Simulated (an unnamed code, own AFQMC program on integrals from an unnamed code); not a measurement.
**GeH2O (singlet): quantum Monte Carlo beside coupled cluster at distance Ge1–O2 = 6.163 Å, cc-pVDZ**

How near does AFQMC come to the top of the ladder for GeH2O (singlet)?

Computed with the unnamed code, Gaussian basis, and an in-house AFQMC program on its integrals; all values are calculated. Level: cc-pVDZ, frozen cores.

The runs, in order: PBE (unrestricted); r2SCAN (unrestricted); PBE0 (unrestricted); B3LYP (unrestricted); wB97M-V (unrestricted); B2PLYP (unrestricted); CCSD(T) on RHF; CCSDT(Q) on RHF; Phaseless AFQMC, CISD trial on RHF; Phaseless AFQMC, single-determinant trial on RHF; UHF; CCSD(T) on UHF; CCSDT(Q) on UHF; Phaseless AFQMC, CISD trial on UHF; Phaseless AFQMC, single-determinant trial on UHF.

3 further runs of the same task are left out: 3 that didn't finish.

## Step 1: What is computed

The geometry derives from a PBE0/def2-TZVP stationary point (not a proven minimum). One bond is set to the value named and the two fragments are kept rigid. No spin-orbit coupling is included. The filled d shell of Ge may be among the frozen orbitals whatever the setting's name suggests; the logs give the count.

4 atoms, charge 0, spin multiplicity 1.

Atoms are counted from 1 here; the program's logs count them from 0.

Bond lengths: Ge1–H3 1.599 Å, O2–H4 0.961 Å.

## Step 2: PBE (unrestricted)

The input, in.yaml:

```yaml
crystal:
  periodic: [false, false, false]
  atoms:
    - {symbol: Ge, position_ang: [0.000000, -0.521422, 3.114827]}
    - {symbol: O, position_ang: [0.000000, 0.156108, -3.010818]}
    - {symbol: H, position_ang: [0.000000, 1.059505, 3.355241]}
    - {symbol: H, position_ang: [0.000000, -0.694192, -3.459250]}
basis:
  gaussian: {orbitals: cc-pVDZ}
magnetization: {spin_polarized: true, initial_magnetization: 0}
hamiltonian: {xc: {name: PBE}}
output: {orbitals: {seedname: orbitals}}
```

Run with:

```bash
$ dft run in.yaml --threads 1 --pin off --events-out ev --progress --plain --max-ram 1382MiB
```

The log of the run:

```text
Functional definition: PBE
  name "PBE"
  cite "Perdew, Burke & Ernzerhof, Phys. Rev. Lett. 77, 3865 (1996) doi:10.1103/PhysRevLett.77.3865"
  parent pbe
  parameter kappa = 0.804
  parameter beta = 0.06672455060314922
  exchange = pbe_x(kappa = kappa, mu = beta*pi^2/3)
  correlation = pbe_c(beta = beta)
548 factors; integrals over basis functions are off by at most 1.1e-3 eV
mean field evaluation 1: about -58566.5627 eV, gradient 5.0e1 eV
mean field evaluation 2: about -58231.4129 eV, gradient 1.2e2 eV
mean field evaluation 4: about -58460.5951 eV, gradient 7.0e1 eV
mean field evaluation 8: about -58571.2298 eV, gradient 3.4e1 eV
mean field evaluation 16: about -58580.7104 eV, gradient 2.7e-2 eV
mean field evaluation 32: about -58581.3415 eV, gradient 6.8e-1 eV
mean field evaluation 64: about -58581.3506 eV, gradient 2.3e-2 eV
mean field evaluation 96: about -58581.3508 eV, gradient 2.6e-6 eV
mean field evaluation 128: about -58581.3491 eV, gradient 1.9e-2 eV
mean field evaluation 160: about -58574.9743 eV, gradient 2.4e1 eV
mean field evaluation 192: about -58581.2886 eV, gradient 3.3e0 eV
mean field evaluation 224: about -58581.3512 eV, gradient 4.3e-3 eV
mean field evaluation 256: about -58581.3284 eV, gradient 5.6e-1 eV
mean field evaluation 288: about -58581.3480 eV, gradient 9.3e-2 eV
mean field -58581.35169044 eV, -2152.8249667573 hartree, gradient 1.7e-6 eV, S^2 0.899276; 19 other end points of the search recorded, 0 dependent functions left out
reference -58581.35172706 eV, -2152.8249681030 hartree; 21, 21 occupied and 30, 30 virtual orbitals, 548 factors
Total energy: -58581.35172706 eV, -2152.8249681030 hartree
```

It took 13 s on 1 thread of Intel Xeon 6975P-C (Granite Rapids), shared host.

From the report: ⟨S²⟩ of the determinant 0.899 (pure singlet: 0.00). The determinant is far from a pure spin state, so its energy mixes those of several spin states (harmless only where they are near-degenerate, as at dissociation).

## Step 3: r2SCAN (unrestricted)

Edit in.yaml of step 2 so:

```diff
@@ -10,3 +10,2 @@
 magnetization: {spin_polarized: true, initial_magnetization: 0}
-hamiltonian: {xc: {name: PBE}}
-output: {orbitals: {seedname: orbitals}}
+hamiltonian: {xc: {name: r2SCAN}}
```

Same command.

The log of the run, cut to the lines that bear on the results:

```text
Functional definition: r2SCAN
  name "r2SCAN"
  cite "Furness, Kaplan, Ning, Perdew & Sun, J. Phys. Chem. Lett. 11, 8208 (2020) doi:10.1021/acs.jpclett.0c02405"
  cite "Furness, Kaplan, Ning, Perdew & Sun, J. Phys. Chem. Lett. 11, 9248 (2020) doi:10.1021/acs.jpclett.0c03077"
  parent r2scan
[...]
548 factors; integrals over basis functions are off by at most 1.1e-3 eV
[...]
mean field -58590.88941439 eV, -2153.1754716475 hartree, gradient 1.3e-6 eV, S^2 0.995685; 21 other end points of the search recorded, 0 dependent functions left out
reference -58590.88942625 eV, -2153.1754720836 hartree; 21, 21 occupied and 30, 30 virtual orbitals, 548 factors
Total energy: -58590.88942625 eV, -2153.1754720836 hartree
```

Run time: 52 s. Hardware: 1 thread of Intel Xeon 6975P-C (Granite Rapids), shared host.

From the report: ⟨S²⟩ of the determinant 0.996 (pure singlet: 0.00). The determinant is far from a pure spin state, so its energy mixes those of several spin states (harmless only where they are near-degenerate, as at dissociation).

## Step 4: PBE0 (unrestricted)

Edit in.yaml of step 3 so:

```diff
@@ -10,2 +10,3 @@
 magnetization: {spin_polarized: true, initial_magnetization: 0}
-hamiltonian: {xc: {name: r2SCAN}}
+hamiltonian: {xc: {name: PBE0}}
+output: {orbitals: {seedname: orbitals}}
```

Launched as before.

The log of the run, cut to the lines that bear on the results:

```text
Functional definition: PBE0
  name "PBE0"
  cite "Adamo & Barone, J. Chem. Phys. 110, 6158 (1999) doi:10.1063/1.478522"
  cite "Perdew, Burke & Ernzerhof, Phys. Rev. Lett. 77, 3865 (1996) doi:10.1103/PhysRevLett.77.3865"
  parent pbe
[...]
548 factors; integrals over basis functions are off by at most 1.1e-3 eV
[...]
mean field -58582.97915065 eV, -2152.8847748167 hartree, gradient 1.6e-6 eV, S^2 1.005399; 9 other end points of the search recorded, 0 dependent functions left out
reference -58582.97917851 eV, -2152.8847758407 hartree; 21, 21 occupied and 30, 30 virtual orbitals, 548 factors
Total energy: -58582.97917851 eV, -2152.8847758407 hartree
```

Run time: 9.5 s. Hardware: 1 thread of Intel Xeon 6975P-C (Granite Rapids), shared host.

From the report: ⟨S²⟩ of the determinant 1.005 (pure singlet: 0.00). The determinant is far from a pure spin state, so its energy mixes those of several spin states (harmless only where they are near-degenerate, as at dissociation).

## Step 5: B3LYP (unrestricted)

Edit in.yaml of step 4 so:

```diff
@@ -10,3 +10,2 @@
 magnetization: {spin_polarized: true, initial_magnetization: 0}
-hamiltonian: {xc: {name: PBE0}}
-output: {orbitals: {seedname: orbitals}}
+hamiltonian: {xc: {name: B3LYP}}
```

Same command.

The log of the run, cut to the lines that bear on the results:

```text
Functional definition: B3LYP
  name "B3LYP"
  cite "Stephens, Devlin, Chabalowski & Frisch, J. Phys. Chem. 98, 11623 (1994) doi:10.1021/j100096a001"
  cite "Becke, Phys. Rev. A 38, 3098 (1988) doi:10.1103/PhysRevA.38.3098"
  cite "Lee, Yang & Parr, Phys. Rev. B 37, 785 (1988) doi:10.1103/PhysRevB.37.785"
  cite "Vosko, Wilk & Nusair, Can. J. Phys. 58, 1200 (1980) doi:10.1139/p80-159"
[...]
548 factors; integrals over basis functions are off by at most 1.1e-3 eV
[...]
mean field -58593.71445411 eV, -2153.2792899426 hartree, gradient 6.9e-6 eV, S^2 1.003973; 12 other end points of the search recorded, 0 dependent functions left out
reference -58593.71470158 eV, -2153.2792990369 hartree; 21, 21 occupied and 30, 30 virtual orbitals, 548 factors
Total energy: -58593.71470158 eV, -2153.2792990369 hartree
```

It took 12 s on 1 thread of Intel Xeon 6975P-C (Granite Rapids), shared host.

From the report: ⟨S²⟩ of the determinant 1.004 (pure singlet: 0.00). The determinant is far from a pure spin state, so its energy mixes those of several spin states (harmless only where they are near-degenerate, as at dissociation).

## Step 6: wB97M-V (unrestricted)

Edit in.yaml of step 5 so:

```diff
@@ -10,2 +10,3 @@
 magnetization: {spin_polarized: true, initial_magnetization: 0}
-hamiltonian: {xc: {name: B3LYP}}
+hamiltonian: {xc: {name: wB97M-V}}
+output: {orbitals: {seedname: orbitals}}
```

The command is unchanged.

The log of the run, cut to the lines that bear on the results:

```text
Functional definition: wB97M-V
  name "wB97M-V"
  cite "Mardirossian & Head-Gordon, J. Chem. Phys. 144, 214110 (2016) doi:10.1063/1.4952647"
  cite "Becke, J. Chem. Phys. 107, 8554 (1997) doi:10.1063/1.475007"
  cite "Vydrov & Van Voorhis, J. Chem. Phys. 133, 244103 (2010) doi:10.1063/1.3521275"
  # Of w^i u^j: cxij and so on, Table III.
[...]
  gx(w, u) = 1 - cx + cx01*u + cx10*w
  gss(w, u) = css00 + css04*u^4 + css10*w + css20*w^2 + css43*w^4*u^3
  gos(w, u) = cos00 + cos10*w + (cos20 + cos21*u)*w^2 + (cos60 + cos61*u)*w^6
[...]
      + integral(e_c_pw_mod_opposite_spin*gos(b97_w_opposite, b97_u_opposite)) + vv10(b, c)
548 factors; integrals over basis functions are off by at most 1.1e-3 eV
147 factors; integrals over basis functions are off by at most 7.4e-5 eV
[...]
mean field -58588.41866299 eV, -2153.0846732085 hartree, gradient 3.4e-6 eV, S^2 1.004187; 5 other end points of the search recorded, 0 dependent functions left out
reference -58588.41870207 eV, -2153.0846746446 hartree; 21, 21 occupied and 30, 30 virtual orbitals, 548 factors
Total energy: -58588.41870207 eV, -2153.0846746446 hartree
```

Run time: 36 s. Hardware: 1 thread of Intel Xeon 6975P-C (Granite Rapids), shared host.

From the report: ⟨S²⟩ of the determinant 1.004 (pure singlet: 0.00). The determinant is far from a pure spin state, so its energy mixes those of several spin states (harmless only where they are near-degenerate, as at dissociation).

## Step 7: B2PLYP (unrestricted)

Edit in.yaml of step 6 so:

```diff
@@ -10,3 +10,3 @@
 magnetization: {spin_polarized: true, initial_magnetization: 0}
-hamiltonian: {xc: {name: wB97M-V}}
-output: {orbitals: {seedname: orbitals}}
+hamiltonian: {xc: {name: B2PLYP}}
+correlation: {electrons: outside_noble_gas}
```

Same command.

The log of the run, cut to the lines that bear on the results:

```text
Functional definition: B2PLYP
  name "B2PLYP"
  cite "Grimme, J. Chem. Phys. 124, 034108 (2006) doi:10.1063/1.2148954"
  cite "Becke, Phys. Rev. A 38, 3098 (1988) doi:10.1103/PhysRevA.38.3098"
  cite "Lee, Yang & Parr, Phys. Rev. B 37, 785 (1988) doi:10.1103/PhysRevB.37.785"
[...]
548 factors; integrals over basis functions are off by at most 1.1e-3 eV
[...]
mean field -58577.40541720 eV, -2152.6799438906 hartree, gradient 2.0e-6 eV, S^2 1.007229; 9 other end points of the search recorded, 0 dependent functions left out
15 core orbitals not correlated: weight in the atoms' cores, before any rotation towards them, 0.999 or more for the frozen orbitals, at most 0.000 for the correlated occupied ones
reference -58577.40557489 eV, -2152.6799496855 hartree; 6, 6 occupied and 30, 30 virtual orbitals, 548 factors
second order -6.89367598 eV of doubles, -0.00000000 eV of singles
Total energy: -58579.26686740 eV, -2152.7483509238 hartree
```

Run time: 12 s. Hardware: 1 thread of Intel Xeon 6975P-C (Granite Rapids), shared host.

From the report: ⟨S²⟩ of the determinant 1.007 (pure singlet: 0.00). The determinant is far from a pure spin state, so its energy mixes those of several spin states (harmless only where they are near-degenerate, as at dissociation).

## Step 8: CCSD(T) on RHF

Edit in.yaml of step 7 so:

```diff
@@ -9,4 +9,3 @@
   gaussian: {orbitals: cc-pVDZ}
-magnetization: {spin_polarized: true, initial_magnetization: 0}
-hamiltonian: {xc: {name: B2PLYP}}
-correlation: {electrons: outside_noble_gas}
+magnetization: {spin_polarized: false}
+correlation: {method: ccsd_t, electrons: outside_noble_gas, hamiltonian_folder: ham}
```

Launched as before.

The log of the run, cut to the lines that bear on the results:

```text
Functional definition: HF
  name "HF"
  cite "Fock, Z. Phys. 61, 126 (1930) doi:10.1007/BF01340294"
  parent pbe
[...]
548 factors; integrals over basis functions are off by at most 1.1e-3 eV
[...]
mean field -58533.08529907 eV, -2151.0512095906 hartree, gradient 1.1e-6 eV, S^2 0.000000; 5 other end points of the search recorded, 0 dependent functions left out; unrestricted orbitals would lower it
[...]
determinant -58533.08529907 eV, -2151.0512095906 hartree, with singles and doubles -58543.11868299 eV, -2151.4199296489 hartree
determinant -58533.04592405 eV, -2151.0497625855 hartree, with singles and doubles -58543.08029001 eV, -2151.4185187328 hartree
determinant -58533.08529907 eV, -2151.0512095906 hartree, with singles and doubles -58544.43255943 eV, -2151.4682137174 hartree
determinant -58533.04592405 eV, -2151.0497625855 hartree, with singles and doubles -58544.43553493 eV, -2151.4683230649 hartree
[...]
unrestricted determinant -58538.68235663 eV, -2151.2568976620 hartree, S^2 1.0159
15 core orbitals not correlated: weight in the atoms' cores, before any rotation towards them, 1.000 or more for the frozen orbitals, at most 0.000 for the correlated occupied ones
reference -58533.08529907 eV, -2151.0512095906 hartree; 6, 6 occupied and 30, 30 virtual orbitals, 548 factors
second order -12.02147643 eV of doubles, -0.00000000 eV of singles
cycle   1  -8.24797429 eV  change    -1.6e0 eV  update   1.6e-1
[...]
cycle  22  -11.34726520 eV  change    2.2e-6 eV  update   2.5e-6
perturbative correction -3.59102622 eV, -0.1319677796 hartree
WARN: the results are in doubt because among natural orbitals full CI differs from the method by +0.714 eV
Total energy: -58548.02359049 eV, -2151.6001816748 hartree
In doubt: among natural orbitals full CI differs from the method by +0.714 eV
```

It took 9.5 s on 1 thread of Intel Xeon 6975P-C (Granite Rapids), shared host.

From the report: correlation -14.9383 eV; T1 0.140; largest double amplitude 1.04. Mind the lines of doubt at the end of the log.

This run also writes the integrals to the folder ham.

## Step 9: CCSDT(Q) on RHF

Edit in.yaml of step 8 so:

```diff
@@ -10,2 +10,2 @@
 magnetization: {spin_polarized: false}
-correlation: {method: ccsd_t, electrons: outside_noble_gas, hamiltonian_folder: ham}
+correlation: {method: ccsdt_q, electrons: outside_noble_gas}
```

Launched as before.

The log of the run, cut to the lines that bear on the results:

```text
Functional definition: HF
  name "HF"
  cite "Fock, Z. Phys. 61, 126 (1930) doi:10.1007/BF01340294"
  parent pbe
[...]
875 factors; integrals over basis functions are off by at most 1.6e-7 eV
[...]
mean field -58533.08533311 eV, -2151.0512108415 hartree, gradient 1.7e-6 eV, S^2 0.000000; 5 other end points of the search recorded, 0 dependent functions left out; unrestricted orbitals would lower it
[...]
determinant -58533.08533311 eV, -2151.0512108415 hartree, with singles and doubles -58543.11872399 eV, -2151.4199311556 hartree
determinant -58533.04595785 eV, -2151.0497638273 hartree, with singles and doubles -58543.08033457 eV, -2151.4185203702 hartree
determinant -58533.08533311 eV, -2151.0512108415 hartree, with singles and doubles -58544.43260111 eV, -2151.4682152492 hartree
determinant -58533.04595785 eV, -2151.0497638273 hartree, with singles and doubles -58544.43558185 eV, -2151.4683247893 hartree
[...]
unrestricted determinant -58538.68238815 eV, -2151.2568988205 hartree, S^2 1.0159
15 core orbitals not correlated: weight in the atoms' cores, before any rotation towards them, 1.000 or more for the frozen orbitals, at most 0.000 for the correlated occupied ones
reference -58533.08533311 eV, -2151.0512108415 hartree; 6, 6 occupied and 30, 30 virtual orbitals, 875 factors
second order -12.02150902 eV of doubles, -0.00000000 eV of singles
cycle   1  -8.24799224 eV  change    -1.6e0 eV  update   1.6e-1
[...]
cycle  48  -12.35122925 eV  change   -5.6e-9 eV  update   7.0e-8
perturbative correction -0.11887085 eV, -0.0043684232 hartree
WARN: these amplitudes may be one of several solutions (largest doubles amplitude 1.28, level shift 11.38 eV)
Total energy: -58545.55543321 eV, -2151.5094785676 hartree
```

Run time: 24 s. Hardware: 1 thread of Intel Xeon 6975P-C (Granite Rapids), shared host; peak memory 0.25 GiB.

From the report: correlation -12.4701 eV; T1 0.158; largest double amplitude 1.28. The report flags that the cluster equations may have other roots.

## Step 10: Phaseless AFQMC, CISD trial on RHF

It reads the integrals that the CCSD(T) run on this determinant wrote.

Run with:

```bash
$ afqmc ham --method phaseless --trial cisd --walkers 60 --populations 1 --least-time 40 --time-step 0.005 --steps-per-block 50 --equilibration-blocks 40 --max-blocks 300 --target-error 0.00084 --factor-cut 1e-05 --seed 2208 --release-times 0.24,0.51,0.99,1.62,2.4 --release-step 0.03 --release-every 4 --taylor-order 6
```

The log of the run:

```text
orbitals 36  electrons 6 6  factors 237 of 548
reference energy -2151.05120959 Eh
CCSD correlation -0.41700378 Eh in 17 cycles, weight of the determinant in the CISD state 0.4374
energy of the start -2151.468213 Eh
 block  time / (1/Eh)  mean weight  energy / Eh
     1     0.250  0.9999  -2151.459054
     2     0.500  0.9994  -2151.459555
     3     0.750  0.9993  -2151.463480
     4     1.000  1.0010  -2151.469786
     5     1.250  1.0025  -2151.466070
     6     1.500  1.0013  -2151.482976
     7     1.750  1.0015  -2151.483174
     8     2.000  1.0007  -2151.467629
     9     2.250  0.9985  -2151.492158
    10     2.500  1.0045  -2151.492811
    17     4.250  1.0016  -2151.489606
    25     6.250  1.0045  -2151.481077
    33     8.250  0.9941  -2151.499816
    41    10.250  0.9969  -2151.455539
    49    12.250  0.9974  -2151.476401
    57    14.250  1.0011  -2151.486126
    65    16.250  0.9949  -2151.475794
    73    18.250  0.9969  -2151.461336
    81    20.250  1.0020  -2151.475016
    89    22.250  0.9986  -2151.468731
    97    24.250  0.9994  -2151.454106
   105    26.250  0.9977  -2151.493089
   113    28.250  0.9987  -2151.456278
   121    30.250  0.9990  -2151.519869
   129    32.250  1.0018  -2151.496113
   137    34.250  1.0000  -2151.470525
   145    36.250  1.0009  -2151.520303
   153    38.250  1.0019  -2151.471452
   161    40.250  0.9981  -2151.468108
   169    42.250  0.9941  -2151.463762
   177    44.250  1.0011  -2151.469619
   185    46.250  1.0028  -2151.471765
   193    48.250  1.0025  -2151.530715
   201    50.250  1.0030  -2151.438948
   209    52.250  1.0047  -2151.486198
   217    54.250  0.9959  -2151.495023
   225    56.250  0.9986  -2151.469523
   233    58.250  1.0019  -2151.499530
   241    60.250  1.0021  -2151.484039
   249    62.250  0.9994  -2151.475348
   257    64.250  0.9950  -2151.555509
   265    66.250  1.0018  -2151.479397
   273    68.250  0.9993  -2151.472037
   281    70.250  0.9969  -2151.472648
   289    72.250  1.0008  -2151.478066
   297    74.250  1.0018  -2151.558238
   305    76.250  0.9938  -2151.513595
   313    78.250  0.9976  -2151.498106
   321    80.250  1.0012  -2151.504473
   329    82.250  0.9990  -2151.504529
   337    84.250  1.0019  -2151.467258
blocks merged  error / Eh  count
     1  0.001603  300
     2  0.001852  150
     4  0.002188  75
     8  0.002273  37
    16  0.002838  18
    32  0.002992  9
released: time / (1/Eh)  energy / Eh  error  mean overlap
  0.24  -2151.482265  0.003722  0.9916
  0.51  -2151.482709  0.003704  0.9932
  0.99  -2151.490518  0.003324  0.9721
  1.62  -2151.487037  0.005973  0.9778
  2.40  -2151.489156  0.006010  1.0148
energy -2151.486198 +/- 0.002838 Eh
```

Energy -58544.9219 ± 0.0772 eV. The run doesn't count as converged. Caveats: constraint bias not in the error; error above the target; large difference.

## Step 11: Phaseless AFQMC, single-determinant trial on RHF

It reads the integrals that the CCSD(T) run on this determinant wrote.

Run with:

```bash
$ afqmc ham --method phaseless --trial hf --walkers 120 --populations 1 --least-time 40 --time-step 0.005 --steps-per-block 20 --equilibration-blocks 160 --max-blocks 600 --target-error 0.00252 --factor-cut 1e-05 --seed 6052 --taylor-order 6
```

The log of the run:

```text
orbitals 36  electrons 6 6  factors 237 of 548
reference energy -2151.05120959 Eh
CCSD correlation -0.41700378 Eh in 17 cycles, weight of the determinant in the CISD state 0.4374
energy of the start -2151.051209 Eh
 block  time / (1/Eh)  mean weight  energy / Eh
     1     0.100  1.0021  -2151.136253
     2     0.200  1.0041  -2151.184760
     3     0.300  1.0028  -2151.225697
     4     0.400  1.0018  -2151.264904
     5     0.500  1.0025  -2151.325012
     6     0.600  1.0024  -2151.357107
     7     0.700  1.0015  -2151.323890
     8     0.800  1.0005  -2151.349299
     9     0.900  1.0016  -2151.358928
    10     1.000  0.9992  -2151.368143
    20     2.000  1.0007  -2151.359327
    39     3.900  0.9986  -2151.399236
    58     5.800  0.9996  -2151.439059
    77     7.700  0.9979  -2151.605014
    96     9.600  0.9987  -2151.366798
   115    11.500  0.9992  -2151.407052
   134    13.400  1.0007  -2151.373850
   153    15.300  0.9971  -2151.437508
   172    17.200  0.9984  -2151.383938
   191    19.100  1.0031  -2151.551152
   210    21.000  0.9997  -2151.368392
   229    22.900  0.9998  -2151.441211
   248    24.800  0.9958  -2151.368725
   267    26.700  1.0001  -2151.379848
   286    28.600  1.0052  -2151.539825
   305    30.500  0.9991  -2151.358378
   324    32.400  1.0002  -2151.424572
   343    34.300  0.9979  -2151.396239
   362    36.200  1.0005  -2151.383898
   381    38.100  0.9988  -2151.345257
   400    40.000  1.0016  -2151.400610
   419    41.900  0.9991  -2151.475238
   438    43.800  0.9984  -2151.367909
   457    45.700  0.9956  -2151.395358
   476    47.600  0.9962  -2151.343897
   495    49.500  0.9982  -2151.431595
   514    51.400  0.9990  -2151.383372
   533    53.300  0.9988  -2151.353769
   552    55.200  1.0026  -2151.432524
   571    57.100  1.0030  -2151.464605
   590    59.000  0.9995  -2151.386292
   609    60.900  0.9985  -2151.346521
   628    62.800  0.9999  -2151.442202
   647    64.700  0.9972  -2151.396991
   666    66.600  1.0023  -2151.339522
   685    68.500  1.0021  -2151.439393
   704    70.400  0.9943  -2151.359506
   723    72.300  1.0036  -2151.423509
   742    74.200  0.9976  -2151.399174
blocks merged  error / Eh  count
     1  0.001934  600
     2  0.002487  300
     4  0.003139  150
     8  0.003635  75
    16  0.004332  37
    32  0.004963  18
    64  0.006202  9
energy -2151.408128 +/- 0.004963 Eh
```

Energy -58542.7976 ± 0.1350 eV. Caveats: constraint bias not in the error; error above the target; large difference. The error still grows with block length (0.1179 to 0.1688 eV), so the bar may be too small.

[end of part 1 of 2]
